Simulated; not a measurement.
# SrAl2: trial inputs

The task: vary one input for SrAl2 at random, run each variation, and where one fails, undo its changes one group at a time.

Program: an electronic-structure code. Level of theory: DFT PBE, scalar-relativistic, plane waves, PAW for the reference; the trials change it, as their inputs show. These are calculated values, not measurements.

4 further runs of the same task are left out: 1 for a known fault of the program, 2 that didn't finish, 1 set aside as unsound or not needed.

## Step 1: The starting structure

Symmetry: Fd-3m, No. 227, cubic system. The conventional cell has a = 8.257 Å, b = 8.257 Å, c = 8.257 Å, α = 90.00°, β = 90.00°, γ = 90.00°. Sr (site symmetry -43m) is surrounded by 12 Al at 3.42 Å and 4 Sr at 3.58 Å. Around Al (site symmetry -3m) lie 6 Al at 2.92 Å.

Coordinates:

```
CELL_PARAMETERS angstrom
0.00000 4.12875 4.12875
4.12875 0.00000 4.12875
4.12875 4.12875 0.00000
ATOMIC_POSITIONS crystal
Sr 0.00000 0.00000 0.00000
Sr 0.25000 0.25000 0.25000
Al 0.62500 0.62500 0.62500
Al 0.12500 0.62500 0.62500
Al 0.62500 0.12500 0.62500
Al 0.62500 0.62500 0.12500
```

The structure comes from the Materials Project (structure only); it is used as listed.

## Step 2: The reference input

input.yaml reads:

```yaml
crystal:
  lattice:
    - [0.0, 4.1287469659, 4.1287469659]
    - [4.1287469659, 0.0, 4.1287469659]
    - [4.1287469659, 4.1287469659, 0.0]
  atoms:
    - { symbol: Sr, position: [0.0, 0.0, 0.0] }
    - { symbol: Sr, position: [0.25, 0.25, 0.25] }
    - { symbol: Al, position: [0.625, 0.625, 0.625] }
    - { symbol: Al, position: [0.125, 0.625, 0.625] }
    - { symbol: Al, position: [0.625, 0.125, 0.625] }
    - { symbol: Al, position: [0.625, 0.625, 0.125] }
basis:
  ecutwfc: 420
kpoints:
  mp_grid: { grid: [6, 6, 6] }
hamiltonian:
  xc: pbe
scf:
  occupations: { method: gaussian, width: 0.1 }
output:
  forces: true
  stress: true
  eigenvalues: true
```

Its results, from an earlier run: -1539.9893 eV/atom at zero smearing, pressure 0.35 GPa, largest force 0.000 eV/Å, no gap on the mesh, in 6 SCF cycles and 2.1 s.

Settings here are deliberately varied, not converged. Energies are extrapolated to zero smearing. Many trials also carry a cap on SCF cycles, which stays when other changes are undone.

## Step 3: Trial 1

input.yaml: that of step 2 with these lines changed.

```diff
@@ -15,3 +15,3 @@
 kpoints:
-  mp_grid: { grid: [6, 6, 6] }
+  mp_grid: { grid: [1, 6, 5] }
 hamiltonian:
@@ -20,2 +20,6 @@
   occupations: { method: gaussian, width: 0.1 }
+  mixing: { algorithm: anderson, ndim: 6, preconditioner: local_kerker }
+  initial_density: { chi_scale: 0, normalization: atom }
+  eigensolver: { mixed_precision: false }
+  max_iter: 78
 output:
```

Launch:

```
$ dft run input.yaml --threads 1 --pin off --max-ram 1331MiB --backend cpu --events-out ev --progress --plain --runs-dir out
```

Output, shortened:

```text
Warning: crystal.symmetry: narrowed to the stabiliser of the k-point mesh — unitary ops 48 → 4; excluded 44 operations that carry a point of the 1×6×5 mesh (shift [0, 0, 0]) off the mesh (the run samples exactly the mesh kpoints.mp_grid names, as under crystal.symmetry.detect: false, and [...]
Warning: RAYON_NUM_THREADS=1 ignored (pool sized by the plan → 1); use --threads N
[...]
Pseudopotentials: kind: paw
Pseudopotential: Sr, paw, valence charge 10, recommended cutoff 420 eV (normal), Sr.paw
Pseudopotential: Al, paw, valence charge 3, recommended cutoff 420 eV (normal), Al.paw
Functional definition: PBE
[...]
Crystal: 6 atoms, lattice volume = 140.762 Å³
Basis set: ecut = 420 eV, 2733 PW (Γ), exchange–correlation on 80×80×80 points (8 copies of the dense FFT grid, shifted against one another)
Bands: 22, of which v1, the nominal top of the filled ones, is band 16 counted from 1 (15 counted from 0)
Symmetry: 4 space group operations
k-points: 16 of 30
[...]
SCF iter   1: F=—  HF=-9240.577654 eV  |F-HF|=—  |Δ(HF+E_count)|=         —  Δρ=1.78e-2  dr2=6.03e-1  ethr=3.10e-3  ⟨swp⟩=10.1  Hψ=2437  notcnv=0
[...]
SCF iter   7: F=-9240.452804 eV  HF=-9240.452804 eV  |F-HF|=3.70e-8  |Δ(HF+E_count)|=   2.45e-8  Δρ=6.20e-6  dr2=7.64e-8  ethr=3.13e-10  ⟨swp⟩=10.1  Hψ=2155  notcnv=0
[...]
SCF converged after 7 iterations
Stability not checked: this state was not tested for a lower state beside it, because the mixer in use, unlike msr1, does not test its closes by its own steps (another_mixer; see scf.mixing.algorithm and scf.lower_state_search)
Free energy (F): -9240.452804 eV
[...]
E sigma→0 (E₀):  -9240.449878 eV
Entropy (-TS):   -0.005851 eV (-0.975 meV/atom)
Fermi energy:    7.441405 eV
[...]
--- Forces (eV/Å), atoms counted from 1 ---
  atom   1  Sr    -0.23992112     0.00841707    -0.00841707
  atom   2  Sr     0.23992112    -0.00841707     0.00841707
  atom   3  Al     0.00000000     0.00000000     0.00000000
  atom   4  Al    -0.00000000     0.00000000     0.00000000
  atom   5  Al     0.00000000     0.00000000     0.00000000
  atom   6  Al     0.00000000     0.00000000     0.00000000
[...]
--- Stress (GPa, compression-positive) ---
       -1.637737       0.308248      -0.308248
        0.308248       0.679718       2.242213
       -0.308248       2.242213       0.679718
  P = ⅓ Tr σ = -0.0928 GPa (-0.928 kbar)
--- Band table (eV; the first three rows and the last of 16) ---
  k-point 0: bands = ["-27.6836", "-27.5902", "-9.8937", "-9.8871", "-9.8788", "-9.6185", "-9.6076", "-9.6072", "-0.7145", "4.3723", "5.0069", "5.0944", "5.1346", "5.7792", "5.7944", "5.7982", "6.2663", "6.3175", "8.8179", "10.8316", "10.8817", "10.9358"]
[...]
```

Wall time 2.8 s (1 thread of an x86-64 CPU, shared host); peak memory 0.39 GiB.

The run converges in 7 SCF iterations on 16 irreducible k-points: energy 85.7 meV per atom below the reference, pressure -0.09 GPa, largest force 0.240 eV/Å, no gap on the mesh. It warns that the mesh lowers the symmetry.

## Step 4: Trial 2

input.yaml: that of step 2 with these lines changed.

```diff
@@ -15,3 +15,3 @@
 kpoints:
-  mp_grid: { grid: [6, 6, 6] }
+  mp_grid: { grid: [4, 4, 7] }
 hamiltonian:
```

Launch:

```
$ dft run input.yaml --threads 1 --pin off --max-ram 1331MiB --backend cpu --events-out ev --progress --plain --runs-dir out
```

Output, shortened:

```text
Warning: crystal.symmetry: narrowed to the stabiliser of the k-point mesh — unitary ops 48 → 4; excluded 44 operations that carry a point of the 4×4×7 mesh (shift [0, 0, 0]) off the mesh (the run samples exactly the mesh kpoints.mp_grid names, as under crystal.symmetry.detect: false, and [...]
Warning: RAYON_NUM_THREADS=1 ignored (pool sized by the plan → 1); use --threads N
[...]
Pseudopotentials: kind: paw
Pseudopotential: Sr, paw, valence charge 10, recommended cutoff 420 eV (normal), Sr.paw
Pseudopotential: Al, paw, valence charge 3, recommended cutoff 420 eV (normal), Al.paw
Functional definition: PBE
[...]
Crystal: 6 atoms, lattice volume = 140.762 Å³
Basis set: ecut = 420 eV, 2733 PW (Γ), exchange–correlation on 80×80×80 points (8 copies of the dense FFT grid, shifted against one another)
Bands: 22, of which v1, the nominal top of the filled ones, is band 16 counted from 1 (15 counted from 0)
Symmetry: 4 space group operations
k-points: 37 of 112
[...]
SCF iter   1: F=—  HF=-9240.045135 eV  |F-HF|=—  |Δ(HF+E_count)|=         —  Δρ=2.06e-3  dr2=1.95e-2  ethr=1.77e-3  ⟨swp⟩=11.4  Hψ=6155  notcnv=0
[...]
SCF iter   6: F=-9240.039317 eV  HF=-9240.039317 eV  |F-HF|=6.51e-10  |Δ(HF+E_count)|=   4.75e-8  Δρ=2.59e-6  dr2=9.72e-9  ethr=3.13e-10  ⟨swp⟩=10.0  Hψ=4487  notcnv=0
[...]
SCF converged after 6 iterations
Free energy (F): -9240.039317 eV
[...]
E sigma→0 (E₀):  -9240.030723 eV
Entropy (-TS):   -0.017188 eV (-2.865 meV/atom)
Fermi energy:    7.439465 eV
[...]
--- Forces (eV/Å), atoms counted from 1 ---
  atom   1  Sr    -0.01308787    -0.01308787     0.02467079
  atom   2  Sr     0.01308787     0.01308787    -0.02467079
  atom   3  Al     0.00000000     0.00000000     0.00000000
  atom   4  Al     0.00000000     0.00000000     0.00000000
  atom   5  Al     0.00000000     0.00000000     0.00000000
  atom   6  Al     0.00000000     0.00000000     0.00000000
[...]
--- Stress (GPa, compression-positive) ---
        0.451668      -0.417130       0.336679
       -0.417130       0.451668       0.336679
        0.336679       0.336679       0.378310
  P = ⅓ Tr σ = 0.4272 GPa (4.272 kbar)
--- Band table (eV; the first three rows and the last of 37) ---
[... band rows left out ...]
[...]
```

Wall time 4.9 s (1 thread of an x86-64 CPU, shared host); peak memory 0.46 GiB.

The run converges in 6 SCF iterations on 37 irreducible k-points: energy 15.9 meV per atom below the reference, pressure 0.43 GPa, largest force 0.031 eV/Å, no gap on the mesh. It warns that the mesh lowers the symmetry.

## Step 5: Trial 3

input.yaml: that of step 2 with these lines changed.

```diff
@@ -12,4 +12,3 @@
     - { symbol: Al, position: [0.625, 0.625, 0.125] }
-basis:
-  ecutwfc: 420
+basis: {}
 kpoints:
@@ -18,2 +17,3 @@
   xc: pbe
+  dispersion: d3bj
 scf:
```

Launch:

```
$ dft run input.yaml --threads 1 --pin off --max-ram 1331MiB --backend cpu --events-out ev --progress --plain --runs-dir out
```

Output, shortened:

```text
Warning: RAYON_NUM_THREADS=1 ignored (pool sized by the plan → 1); use --threads N
[...]
Pseudopotentials: kind: paw
Pseudopotential: Sr, paw, valence charge 10, recommended cutoff 420 eV (normal), Sr.paw
Pseudopotential: Al, paw, valence charge 3, recommended cutoff 420 eV (normal), Al.paw
Functional definition: PBE
[...]
Crystal: 6 atoms, lattice volume = 140.762 Å³
Basis set: ecut = 420 eV, 2733 PW (Γ), exchange–correlation on 80×80×80 points (8 copies of the dense FFT grid, shifted against one another)
Bands: 22, of which v1, the nominal top of the filled ones, is band 16 counted from 1 (15 counted from 0)
Symmetry: 48 space group operations
Space group: Fd-3m (ITA 227), of the structure as read, at distance tolerance 5.2e-5 Å
k-points: 16 of 216
[...]
SCF iter   1: F=—  HF=-9241.770569 eV  |F-HF|=—  |Δ(HF+E_count)|=         —  Δρ=1.27e-3  dr2=5.01e-3  ethr=1.77e-3  ⟨swp⟩=11.2  Hψ=2557  notcnv=0
[...]
SCF iter   6: F=-9241.768918 eV  HF=-9241.768918 eV  |F-HF|=1.59e-9  |Δ(HF+E_count)|=   1.06e-9  Δρ=2.17e-6  dr2=9.29e-9  ethr=3.13e-10  ⟨swp⟩=8.9  Hψ=1750  notcnv=0
[...]
SCF converged after 6 iterations
Free energy (F): -9241.768918 eV
[...]
E sigma→0 (E₀):  -9241.756097 eV
Entropy (-TS):   -0.025641 eV (-4.274 meV/atom)
Fermi energy:    7.603141 eV
[...]
--- Forces (eV/Å), atoms counted from 1 ---
  atom   1  Sr    -0.00000000     0.00000000    -0.00000000
  atom   2  Sr     0.00000000     0.00000000     0.00000000
  atom   3  Al     0.00000000    -0.00000000    -0.00000000
  atom   4  Al     0.00000000    -0.00000000     0.00000000
  atom   5  Al     0.00000000    -0.00000000     0.00000000
  atom   6  Al     0.00000000    -0.00000000     0.00000000
[...]
--- Stress (GPa, compression-positive) ---
       -1.773124       0.000000       0.000000
        0.000000      -1.773124      -0.000000
        0.000000      -0.000000      -1.773124
  P = ⅓ Tr σ = -1.7731 GPa (-17.731 kbar)
--- Band table (eV; the first three rows and the last of 16) ---
[... band rows left out ...]
[...]
```

Run time: 1.8 s. Hardware: 1 thread of an x86-64 CPU, shared host; peak memory 0.41 GiB.

The run converges in 6 SCF iterations on 16 irreducible k-points: pressure -1.77 GPa, no gap on the mesh.

(Continued in part 2 of 2.)
